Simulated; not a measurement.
# Al: what a guessed cell relaxes into, part 3 of 3

Aim: relax a trial structure of Al and see where it ends.

DFT PBE, scalar-relativistic, plane waves, PAW. Earlier steps stand in the parts before.

### 4 The same system, input altered

input.yaml reads:

```yaml
crystal:
  lattice:
    - [9.484304109, 0.0, 0.0]
    - [0.0, 2.838076545, 0.0]
    - [0.0, 0.0, 4.9407960803]
  atoms:
    - { symbol: Al, position: [0.0, 0.5, 0.8331635661] }
    - { symbol: Al, position: [0.5, 0.5, 0.8332125937] }
    - { symbol: Al, position: [0.0, 0.0, 0.3331635661] }
    - { symbol: Al, position: [0.5, 0.0, 0.3332125937] }
    - { symbol: Al, position: [0.7499992699, 0.5000010422, 0.1668119201] }
    - { symbol: Al, position: [0.2500007301, 0.4999989578, 0.1668119201] }
    - { symbol: Al, position: [0.7499992699, 0.9999989578, 0.6668119201] }
    - { symbol: Al, position: [0.2500007301, 1.0422e-06, 0.6668119201] }
basis:
  ecutwfc: 420
kpoints:
  mp_grid: { grid: [4, 14, 8] }
hamiltonian:
  xc: pbe
scf:
  occupations: { method: gaussian, width: 0.1 }
  max_iter: 75
output:
  forces: true
  eigenvalues: true
  stress: true
magnetization:
  spin_polarized: true
  initial_magnetization: 40
```

Command:

```console
$ dft run input.yaml --threads 1 --pin off --max-ram 2560MiB --backend cpu --events-out ev --progress --plain --runs-dir out
```

What it wrote (excerpt; [...] marks lines left out):

```text
Warning: the atoms were moved onto the symmetric positions of the space group found under crystal.symmetry.tolerance 1.0e-5 (fractional; no operation is sought that the atoms, as they stand in a round, miss by more than twice it, and no atom is moved by as much as it), and the run uses [...]
Warning: RAYON_NUM_THREADS=1 ignored (pool sized by the plan → 1); use --threads N
[...]
Pseudopotentials: kind: paw
Pseudopotential: Al, paw, valence charge 3, recommended cutoff 420 eV (normal), Al.paw
Functional definition: PBE
[...]
Crystal: 8 atoms, lattice volume = 132.992 Å³
Basis set: ecut = 420 eV, 2631 PW (Γ), exchange–correlation on 128×40×72 points (8 copies of the dense FFT grid, shifted against one another)
[...]
WARN: the starting moments were not kept: the SCF closed with an absolute magnetisation of 7.2e-6 μB, where they sum to 40 μB in size (8 sites). That is at most 0.1 of that sum. Measured as dr2_m measures the in/out step, that magnetisation stands 1.3e-12 eV from none, at or under the [...]
Entropy (-TS):   -0.015237 eV (-1.905 meV/atom)
Fermi energy:    7.870542 eV
[...]
--- Forces (eV/Å), atoms counted from 1 ---
  atom   1  Al    -0.00000000     0.00000000    -0.00000641
  atom   2  Al    -0.00000000     0.00000000    -0.00014650
  atom   3  Al    -0.00000000     0.00000000    -0.00000641
  atom   4  Al    -0.00000000     0.00000000    -0.00014650
  atom   5  Al     0.00003172    -0.00000000     0.00007646
  atom   6  Al    -0.00003172    -0.00000000     0.00007646
  atom   7  Al     0.00003172    -0.00000000     0.00007646
  atom   8  Al    -0.00003172    -0.00000000     0.00007646
[...]
--- Stress (GPa, compression-positive) ---
        0.001996      -0.000000      -0.000000
       -0.000000       0.005939       0.000000
       -0.000000       0.000000       0.004994
  P = ⅓ Tr σ = 0.0043 GPa (0.043 kbar)
--- Band table (eV; the first three rows and the last of 240) ---
[...]
```

Wall time 4.6 min (1 thread of Intel Xeon at 2.50GHz (Skylake/Cascade Lake), shared host); peak memory 1.1 GiB.

### 5 A look at that input

The program finished normally, with warnings (seeded moment not kept, structure snapped to symmetry). Its log warns: «the atoms were moved onto the symmetric positions of the space group found under crystal.symmetry.tolerance 1.0e-5 (fractional; no operation is sought that the atoms ...»

In the input, magnetization.spin_polarized is true; magnetization.initial_magnetization is 40. A typed moment is only a start; here the run ends at the energy of the run without it (within 1 meV an atom), so the result stands.

No remedy is needed.

| run | ending | energy change | pressure (GPa) | gap (eV) | force (eV/Å) | cycles | time |
| --- | --- | --- | --- | --- | --- | --- | --- |
| step 3 | converged | 0 | 0.0 | 0.00 | 0.00 | - | 7.6 min |
| altered | converged | 0.0 meV/atom | 0.0 | 0.00 | 0.00 | 14 | 4.6 min |

With the changed spin polarisation the energy stays within 0.5 meV/atom: no moment survives, so both runs end on the same non-magnetic state.

### 6 Summary of results

The summary covers parts 1 to 3.

| quantity | value |
| --- | --- |
| symmetry at the end (tolerance 0.05 Å) | space group P6_3/mmc (No. 194) |
| conventional cell | a = 2.844 Å, b = 2.844 Å, c = 4.742 Å, α = 90.00°, β = 90.00°, γ = 120.00° |
| volume | 16.62 Å³/atom |
| energy over the standard state | +0.03 eV/atom |
| gap on the mesh | none (metal) |

**Reading.** The symmetry goes from space group Pnc2 (No. 30) to space group P6_3/mmc (No. 194) (read at 0.05 Å; 0.001 Å gives Cmcm (No. 63)), at nearly the size of the first guess. It lies above the element's standard state, so it is metastable at best. No finished test with a distortion of lower symmetry is shown, so the end may be a saddle point.
